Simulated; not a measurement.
# C₆H₉ClO₆Si: single points with varied inputs, part 2 of 2

Gaussian basis; the settings change from run to run. Earlier steps stand in the parts before.

**7. r2SCANh/pcseg-2**

This run has D4 dispersion.

in.yaml reads:

```yaml
crystal:
  periodic: [false, false, false]
  atoms:
    - {symbol: C, position_ang: [-2.715543, 0.336276, 2.692099]}
    - {symbol: C, position_ang: [-1.904951, 0.967728, 1.610614]}
    - {symbol: O, position_ang: [-2.269191, 1.832744, 0.867569]}
    - {symbol: O, position_ang: [-0.660057, 0.435529, 1.546558]}
    - {symbol: Si, position_ang: [0.464380, 0.855389, 0.420875]}
    - {symbol: Cl, position_ang: [1.256548, 2.657745, 0.842136]}
    - {symbol: O, position_ang: [1.575250, -0.337554, 0.646559]}
    - {symbol: C, position_ang: [2.606965, -0.581853, -0.197928]}
    - {symbol: C, position_ang: [3.401869, -1.767007, 0.236845]}
    - {symbol: O, position_ang: [2.814536, 0.092522, -1.164960]}
    - {symbol: O, position_ang: [-0.117873, 0.953041, -1.110996]}
    - {symbol: C, position_ang: [-0.734789, -0.081677, -1.728802]}
    - {symbol: C, position_ang: [-1.168952, 0.281346, -3.107096]}
    - {symbol: O, position_ang: [-0.888900, -1.141515, -1.189753]}
    - {symbol: H, position_ang: [-3.701642, 0.791485, 2.729270]}
    - {symbol: H, position_ang: [-2.204793, 0.455145, 3.649578]}
    - {symbol: H, position_ang: [-2.799138, -0.735411, 2.500454]}
    - {symbol: H, position_ang: [4.228072, -1.930566, -0.449911]}
    - {symbol: H, position_ang: [2.753187, -2.644821, 0.266258]}
    - {symbol: H, position_ang: [3.774983, -1.606177, 1.250104]}
    - {symbol: H, position_ang: [-1.849381, 1.133721, -3.056664]}
    - {symbol: H, position_ang: [-0.299258, 0.594539, -3.688023]}
    - {symbol: H, position_ang: [-1.656623, -0.567327, -3.579086]}
basis:
  gaussian: {orbitals: pcseg-2}
hamiltonian: {xc: {name: r2SCANh}, dispersion: d4}
```

The run is started by

```console
> dft run in.yaml --threads 10 --pin off --events-out ev --progress --plain --max-ram 110592MiB --backend cuda --devices 0, --max-vram 75GiB
```

Log:

```text
Functional definition: r2SCANh
  name "r2SCANh"
  cite "Bursch, Neugebauer, Ehlert & Grimme, J. Chem. Phys. 156, 134105 (2022) doi:10.1063/5.0086040"
  cite "Furness, Kaplan, Ning, Perdew & Sun, J. Phys. Chem. Lett. 11, 8208 (2020) doi:10.1021/acs.jpclett.0c02405"
  cite "Furness, Kaplan, Ning, Perdew & Sun, J. Phys. Chem. Lett. 11, 9248 (2020) doi:10.1021/acs.jpclett.0c03077"
  parent r2scan
  parameter a = 0.1
  parameter k0 = 0.174
  parameter k1 = 0.065
  parameter a1 = 4.9479
  exchange = (1 - a)*r2scan_x(k0 = k0, k1 = k1, a1 = a1) + a*exact_x
  correlation = r2scan_c
2880 factors; their error is unknown
mean field evaluation 1: about -39030.9009 eV, gradient 1.1e2 eV
mean field evaluation 2: about -39016.1133 eV, gradient 1.4e2 eV
mean field evaluation 4: about -39054.1758 eV, gradient 8.9e0 eV
mean field evaluation 8: about -39054.3171 eV, gradient 4.2e-1 eV
mean field evaluation 16: about -39054.2892 eV, gradient 8.6e-4 eV
mean field -39054.28923084 eV, -1435.2186572853 hartree, gradient 3.7e-5 eV, S^2 0.000000; 0 other end points of the search recorded, 0 dependent functions left out
reference -39054.28925225 eV, -1435.2186580722 hartree; 62, 62 occupied and 492, 492 virtual orbitals, 2880 factors
Total energy: -39054.51576641 eV, -1435.2269823141 hartree
```

Wall time 2.7 s (1 × H100 with 10 threads of AMD EPYC 7R13, shared host); peak host memory 1.2 GiB.

**8. wB97X/aug-cc-pVTZ**

This run has multiplicity 3, a grid of angular degree 47, finite nuclei.

Changes to in.yaml since step 7:

```diff
@@ -27,3 +27,4 @@
 basis:
-  gaussian: {orbitals: pcseg-2}
-hamiltonian: {xc: {name: r2SCANh}, dispersion: d4}
+  gaussian: {orbitals: aug-cc-pVTZ, final_grid: {core_spheres: 20, valence_spheres: 16, degree: 47}, nuclear_model: gaussian}
+magnetization: {spin_polarized: true, initial_magnetization: 2}
+hamiltonian: {xc: {name: wB97X}}
```

Launched as before.

Log:

```text
Functional definition: wB97X
  name "wB97X"
  cite "Chai & Head-Gordon, J. Chem. Phys. 128, 084106 (2008) doi:10.1063/1.2834918"
  cite "Becke, J. Chem. Phys. 107, 8554 (1997) doi:10.1063/1.475007"
  parameter omega = 0.3/bohr
  parameter cx = 0.157706
  parameter cx1 = 0.726479
  parameter cx2 = 1.04760
  parameter cx3 = -5.70635
  parameter cx4 = 13.2794
  parameter css1 = -4.33879
  parameter css2 = 18.2308
  parameter css3 = -31.7430
  parameter css4 = 17.2901
  parameter cos1 = 2.37031
  parameter cos2 = -11.3995
  parameter cos3 = 6.58405
  parameter cos4 = -3.78132
  # The coefficients of nought are those of the uniform gas.
  exchange = spin_sum(e_x_unif_sr(omega)*poly(b97_u_x, 1 - cx, cx1, cx2, cx3, cx4)) + cx*exact_x_sr(omega)
      + exact_x_lr(omega)
  correlation = spin_sum(e_c_pw_same_spin*poly(b97_u_same, 1, css1, css2, css3, css4))
      + integral(e_c_pw_opposite_spin*poly(b97_u_opposite, 1, cos1, cos2, cos3, cos4))
3762 factors; their error is unknown
1159 factors; integrals over basis functions are off by at most 2.6e-5 eV
mean field evaluation 1: about -39030.7616 eV, gradient 7.5e1 eV
mean field evaluation 2: about -39015.6055 eV, gradient 9.8e1 eV
mean field evaluation 4: about -39052.5114 eV, gradient 1.1e1 eV
mean field evaluation 8: about -39053.5713 eV, gradient 4.1e0 eV
mean field evaluation 16: about -39053.7175 eV, gradient 1.2e-1 eV
mean field evaluation 32: about -39055.7592 eV, gradient 1.7e0 eV
mean field -39055.80260706 eV, -1435.2742728358 hartree, gradient 2.1e-5 eV, S^2 2.007280; 2 other end points of the search recorded, 0 dependent functions left out
reference -39055.80253307 eV, -1435.2742701165 hartree; 63, 61 occupied and 796, 798 virtual orbitals, 3762 factors
Total energy: -39055.80253307 eV, -1435.2742701165 hartree
```

Wall time 13 s (1 × H100 with 10 threads of AMD EPYC 7R13, shared host); peak host memory 2 GiB.

⟨S²⟩ 2.007.

**9. wB97X-V/x2c-TZVPPall**

Set apart from the defaults: coordinates scaled by 0.92, relativity set to scalar, the search for lower states set to off.

in.yaml reads:

```yaml
crystal:
  periodic: [false, false, false]
  atoms:
    - {symbol: C, position_ang: [-2.498300, 0.309373, 2.476731]}
    - {symbol: C, position_ang: [-1.752555, 0.890309, 1.481765]}
    - {symbol: O, position_ang: [-2.087656, 1.686125, 0.798163]}
    - {symbol: O, position_ang: [-0.607252, 0.400686, 1.422833]}
    - {symbol: Si, position_ang: [0.427230, 0.786958, 0.387205]}
    - {symbol: Cl, position_ang: [1.156024, 2.445126, 0.774765]}
    - {symbol: O, position_ang: [1.449230, -0.310550, 0.594835]}
    - {symbol: C, position_ang: [2.398408, -0.535305, -0.182094]}
    - {symbol: C, position_ang: [3.129720, -1.625647, 0.217898]}
    - {symbol: O, position_ang: [2.589373, 0.085120, -1.071764]}
    - {symbol: O, position_ang: [-0.108443, 0.876798, -1.022116]}
    - {symbol: C, position_ang: [-0.676006, -0.075143, -1.590498]}
    - {symbol: C, position_ang: [-1.075436, 0.258838, -2.858528]}
    - {symbol: O, position_ang: [-0.817788, -1.050194, -1.094573]}
    - {symbol: H, position_ang: [-3.405511, 0.728166, 2.510928]}
    - {symbol: H, position_ang: [-2.028410, 0.418734, 3.357611]}
    - {symbol: H, position_ang: [-2.575207, -0.676578, 2.300418]}
    - {symbol: H, position_ang: [3.889826, -1.776121, -0.413918]}
    - {symbol: H, position_ang: [2.532932, -2.433236, 0.244958]}
    - {symbol: H, position_ang: [3.472985, -1.477683, 1.150096]}
    - {symbol: H, position_ang: [-1.701430, 1.043023, -2.812131]}
    - {symbol: H, position_ang: [-0.275317, 0.546976, -3.392981]}
    - {symbol: H, position_ang: [-1.524094, -0.521941, -3.292759]}
basis:
  gaussian: {orbitals: x2c-TZVPPall}
hamiltonian: {xc: {name: wB97X-V}, pseudopotentials: {relativity: scalar}}
scf: {lower_state_search: off}
output: {forces: true}
```

Launched as before.

Log:

```text
Functional definition: wB97X-V
  name "wB97X-V"
  cite "Mardirossian & Head-Gordon, Phys. Chem. Chem. Phys. 16, 9904 (2014) doi:10.1039/C3CP54374A"
  cite "Becke, J. Chem. Phys. 107, 8554 (1997) doi:10.1063/1.475007"
  cite "Vydrov & Van Voorhis, J. Chem. Phys. 133, 244103 (2010) doi:10.1063/1.3521275"
  parameter omega = 0.3/bohr
  parameter cx = 0.167
  parameter cx1 = 0.603
  parameter cx2 = 1.194
  parameter css0 = 0.556
  parameter css1 = -0.257
  parameter cos0 = 1.219
  parameter cos1 = -1.850
  parameter b = 6.0
  parameter c = 0.01
  exchange = spin_sum(e_x_unif_sr(omega)*poly(b97_u_x, 1 - cx, cx1, cx2)) + cx*exact_x_sr(omega) + exact_x_lr(omega)
  correlation = spin_sum(e_c_pw_same_spin*poly(b97_u_same, css0, css1))
      + integral(e_c_pw_opposite_spin*poly(b97_u_opposite, cos0, cos1)) + vv10(b, c)
these checks for a lower state are left out or cut short: stability, starts, cluster_reference, orbital_swaps, neighbouring_geometries, increment
3116 factors; their error is unknown
675 factors; integrals over basis functions are off by at most 5.9e-6 eV
mean field evaluation 1: about -39100.5222 eV, gradient 1.0e2 eV
mean field evaluation 2: about -39107.2343 eV, gradient 8.2e1 eV
mean field evaluation 4: about -39116.7541 eV, gradient 4.1e0 eV
mean field evaluation 8: about -39116.7985 eV, gradient 9.6e-2 eV
mean field evaluation 16: about -39116.8316 eV, gradient 2.5e-4 eV
mean field -39116.83160059 eV, -1437.5170469811 hartree, gradient 2.5e-6 eV, S^2 0.000000; 0 other end points of the search recorded, 0 dependent functions left out
the calculation of the forces begins
reference -39116.83159769 eV, -1437.5170468745 hartree; 62, 62 occupied and 520, 520 virtual orbitals, 3116 factors
Total energy: -39116.83159769 eV, -1437.5170468745 hartree
Relativity: scalar
Atom 0 at    -2.498300     0.309373     2.476731 Å, force    -1.434250    -0.554623     1.353181 eV/Å
Atom 1 at    -1.752555     0.890309     1.481765 Å, force     0.544716    -4.863283     5.050104 eV/Å
Atom 2 at    -2.087656     1.686125     0.798163 Å, force    -4.481808    10.104694    -8.570449 eV/Å
Atom 3 at    -0.607252     0.400686     1.422833 Å, force     2.274178    -4.109025     3.576417 eV/Å
Atom 4 at     0.427230     0.786958     0.387205 Å, force     0.692620     1.511848     0.410344 eV/Å
Atom 5 at     1.156024     2.445126     0.774765 Å, force     2.260425     5.080048     1.259419 eV/Å
Atom 6 at     1.449230    -0.310550     0.594835 Å, force    -1.280433    -2.937427     4.966382 eV/Å
Atom 7 at     2.398408    -0.535305    -0.182094 Å, force     0.227592    -4.786316     5.144070 eV/Å
Atom 8 at     3.129720    -1.625647     0.217898 Å, force     1.358539    -1.514134     0.230720 eV/Å
Atom 9 at     2.589373     0.085120    -1.071764 Å, force     2.622252     7.731080   -11.354691 eV/Å
Atom 10 at    -0.108443     0.876798    -1.022116 Å, force     1.095024     5.566074    -2.204417 eV/Å
Atom 11 at    -0.676006    -0.075143    -1.590498 Å, force     0.055019     5.343432    -4.505853 eV/Å
Atom 12 at    -1.075436     0.258838    -2.858528 Å, force    -0.767103     0.043967    -1.926755 eV/Å
Atom 13 at    -0.817788    -1.050194    -1.094573 Å, force    -1.900739   -12.386232     6.055188 eV/Å
Atom 14 at    -3.405511     0.728166     2.510928 Å, force    -3.632059     1.516427     0.305373 eV/Å
Atom 15 at    -2.028410     0.418734     3.357611 Å, force     1.697626     0.339609     3.422697 eV/Å
Atom 16 at    -2.575207    -0.676578     2.300418 Å, force    -0.354402    -3.777442    -0.556836 eV/Å
Atom 17 at     3.889826    -1.776121    -0.413918 Å, force     3.062215    -0.769991    -2.369249 eV/Å
Atom 18 at     2.532932    -2.433236     0.244958 Å, force    -2.178511    -3.152065     0.155054 eV/Å
Atom 19 at     3.472985    -1.477683     1.150096 Å, force     1.360348     0.437432     3.559398 eV/Å
Atom 20 at    -1.701430     1.043023    -2.812131 Å, force    -2.390982     3.000072     0.042292 eV/Å
Atom 21 at    -0.275317     0.546976    -3.392981 Å, force     2.974190     1.134549    -2.142799 eV/Å
Atom 22 at    -1.524094    -0.521941    -3.292759 Å, force    -1.804459    -2.958694    -1.899589 eV/Å
Dipole moment:    -0.010074    -0.341725     0.265732 e Å
Checks for a lower state left out: stability, starts, cluster_reference, orbital_swaps, neighbouring_geometries, increment
```

Run time: 4.4 s. Hardware: 1 × H100 with 10 threads of AMD EPYC 7R13, shared host; peak host memory 1.5 GiB.

Largest force 13.987 eV/Å, dipole 2.08 D.

**10. B2PLYP/def2-SVPD**

This run has relativity set to none.

in.yaml reads:

```yaml
crystal:
  periodic: [false, false, false]
  atoms:
    - {symbol: C, position_ang: [-2.715543, 0.336276, 2.692099]}
    - {symbol: C, position_ang: [-1.904951, 0.967728, 1.610614]}
    - {symbol: O, position_ang: [-2.269191, 1.832744, 0.867569]}
    - {symbol: O, position_ang: [-0.660057, 0.435529, 1.546558]}
    - {symbol: Si, position_ang: [0.464380, 0.855389, 0.420875]}
    - {symbol: Cl, position_ang: [1.256548, 2.657745, 0.842136]}
    - {symbol: O, position_ang: [1.575250, -0.337554, 0.646559]}
    - {symbol: C, position_ang: [2.606965, -0.581853, -0.197928]}
    - {symbol: C, position_ang: [3.401869, -1.767007, 0.236845]}
    - {symbol: O, position_ang: [2.814536, 0.092522, -1.164960]}
    - {symbol: O, position_ang: [-0.117873, 0.953041, -1.110996]}
    - {symbol: C, position_ang: [-0.734789, -0.081677, -1.728802]}
    - {symbol: C, position_ang: [-1.168952, 0.281346, -3.107096]}
    - {symbol: O, position_ang: [-0.888900, -1.141515, -1.189753]}
    - {symbol: H, position_ang: [-3.701642, 0.791485, 2.729270]}
    - {symbol: H, position_ang: [-2.204793, 0.455145, 3.649578]}
    - {symbol: H, position_ang: [-2.799138, -0.735411, 2.500454]}
    - {symbol: H, position_ang: [4.228072, -1.930566, -0.449911]}
    - {symbol: H, position_ang: [2.753187, -2.644821, 0.266258]}
    - {symbol: H, position_ang: [3.774983, -1.606177, 1.250104]}
    - {symbol: H, position_ang: [-1.849381, 1.133721, -3.056664]}
    - {symbol: H, position_ang: [-0.299258, 0.594539, -3.688023]}
    - {symbol: H, position_ang: [-1.656623, -0.567327, -3.579086]}
basis:
  gaussian: {orbitals: def2-SVPD}
hamiltonian: {xc: {name: B2PLYP}, pseudopotentials: {relativity: none}}
output: {forces: true}
```

Same command.

Log:

```text
Functional definition: B2PLYP
  name "B2PLYP"
  cite "Grimme, J. Chem. Phys. 124, 034108 (2006) doi:10.1063/1.2148954"
  cite "Becke, Phys. Rev. A 38, 3098 (1988) doi:10.1103/PhysRevA.38.3098"
  cite "Lee, Yang & Parr, Phys. Rev. B 37, 785 (1988) doi:10.1103/PhysRevB.37.785"
  parameter a = 0.53
  parameter c = 0.27
  exchange = (1 - a)*b88_x + a*exact_x
  correlation = (1 - c)*lyp_c + c*(mp2_os + mp2_ss)
3730 factors; integrals over basis functions are off by at most 1.0e-3 eV
mean field evaluation 1: about -38979.4294 eV, gradient 9.1e1 eV
mean field evaluation 2: about -38980.0519 eV, gradient 9.1e1 eV
mean field evaluation 4: about -38994.6261 eV, gradient 1.4e1 eV
mean field evaluation 8: about -38995.0501 eV, gradient 1.4e0 eV
mean field evaluation 16: about -38995.0547 eV, gradient 4.1e-4 eV
mean field -38995.05473397 eV, -1433.0418296759 hartree, gradient 4.0e-6 eV, S^2 0.000000; 0 other end points of the search recorded, 0 dependent functions left out
22 core orbitals not correlated: weight in the atoms' cores, before any rotation towards them, 1.000 or more for the frozen orbitals, at most 0.000 for the correlated occupied ones
reference -38995.05499424 eV, -1433.0418392406 hartree; 40, 40 occupied and 319, 319 virtual orbitals, 3730 factors
second order -73.64376759 eV of doubles, -0.00000000 eV of singles
the calculation of the forces begins
Total energy: -39014.93881148 eV, -1433.7725560467 hartree
Atom 0 at    -2.715543     0.336276     2.692099 Å, force    -0.080762    -0.025066     0.073686 eV/Å
Atom 1 at    -1.904951     0.967728     1.610614 Å, force    -0.004176    -0.460860     0.504005 eV/Å
Atom 2 at    -2.269191     1.832744     0.867569 Å, force    -0.276701     0.683125    -0.597091 eV/Å
Atom 3 at    -0.660057     0.435529     1.546558 Å, force    -0.245306    -0.294590     0.485969 eV/Å
Atom 4 at     0.464380     0.855389     0.420875 Å, force     0.130843     0.281851     0.081444 eV/Å
Atom 5 at     1.256548     2.657745     0.842136 Å, force     0.260431     0.589813     0.140800 eV/Å
Atom 6 at     1.575250    -0.337554     0.646559 Å, force     0.282392    -0.479152     0.272143 eV/Å
Atom 7 at     2.606965    -0.581853    -0.197928 Å, force     0.068621    -0.488821     0.470453 eV/Å
Atom 8 at     3.401869    -1.767007     0.236845 Å, force     0.078478    -0.079730     0.009526 eV/Å
Atom 9 at     2.814536     0.092522    -1.164960 Å, force     0.152030     0.539988    -0.763345 eV/Å
Atom 10 at    -0.117873     0.953041    -1.110996 Å, force    -0.130334     0.270268    -0.560528 eV/Å
Atom 11 at    -0.734789    -0.081677    -1.728802 Å, force    -0.023897     0.474297    -0.474495 eV/Å
Atom 12 at    -1.168952     0.281346    -3.107096 Å, force    -0.044073    -0.002189    -0.104590 eV/Å
Atom 13 at    -0.888900    -1.141515    -1.189753 Å, force    -0.110012    -0.812896     0.434657 eV/Å
Atom 14 at    -3.701642     0.791485     2.729270 Å, force    -0.179638     0.080186     0.012249 eV/Å
Atom 15 at    -2.204793     0.455145     3.649578 Å, force     0.091236     0.022536     0.172108 eV/Å
Atom 16 at    -2.799138    -0.735411     2.500454 Å, force    -0.014292    -0.194009    -0.033554 eV/Å
Atom 17 at     4.228072    -1.930566    -0.449911 Å, force     0.152417    -0.033271    -0.120221 eV/Å
Atom 18 at     2.753187    -2.644821     0.266258 Å, force    -0.117395    -0.158808     0.006469 eV/Å
Atom 19 at     3.774983    -1.606177     1.250104 Å, force     0.068011     0.030062     0.181532 eV/Å
Atom 20 at    -1.849381     1.133721    -3.056664 Å, force    -0.122604     0.151895     0.005449 eV/Å
Atom 21 at    -0.299258     0.594539    -3.688023 Å, force     0.154299     0.055896    -0.106366 eV/Å
Atom 22 at    -1.656623    -0.567327    -3.579086 Å, force    -0.089569    -0.150525    -0.090299 eV/Å
Dipole moment:    -0.043643    -0.419262     0.249626 e Å
```

It took 4.5 s on 1 × H100 with 10 threads of AMD EPYC 7R13, shared host; peak host memory 3.6 GiB.

Largest force 0.949 eV/Å, dipole 2.35 D.

**11. All runs side by side**

```
               level  charge  multiplicity              geometry  functions  energy (eV)   time
        B2PLYP/6-31G       0             1                shaken        152   -39068.453    7 s
       SPW92/cc-pVDZ       0             1               relaxed        249   -38840.317  1.6 s
       SPW92/pcseg-2       0             3               relaxed        554   -38844.662   33 s
    wB97X-V/def2-SVP       1             2  scaled, point charge        249   -39008.974   38 s
     wB97X-V/cc-pVDZ       1             2                shaken        249   -39033.957   18 s
     r2SCANh/pcseg-2       0             1               relaxed        554   -39054.516  2.7 s
   wB97X/aug-cc-pVTZ       0             3               relaxed        859   -39055.803   13 s
wB97X-V/x2c-TZVPPall       0             1                scaled        582   -39116.832  4.4 s
    B2PLYP/def2-SVPD       0             1               relaxed        381   -39014.939  4.5 s
```

**12. Summary of results**

The summary covers parts 1 to 2.

| quantity | value |
| --- | --- |
| runs | 9 |
| quickest | SPW92/cc-pVDZ, 1.6 s |
| slowest | wB97X-V/def2-SVP, 38 s |
| spread of total energies, same state and geometry | 214.2 eV |
| dipole, same state and geometry | 2.23 to 2.35 D |

In words: wB97X-V/def2-SVP took 24 times as long as SPW92/cc-pVDZ. The jobs differ in tasks and options as well as level. The totals spread over 214 eV; they can't be compared across methods or bases. At the PBE0-D4/def2-TZVP geometry and in the same state, runs without warnings or point charges leave forces up to 1.29 eV/Å (SPW92/cc-pVDZ), against 22.9 eV/Å where the atoms were moved.
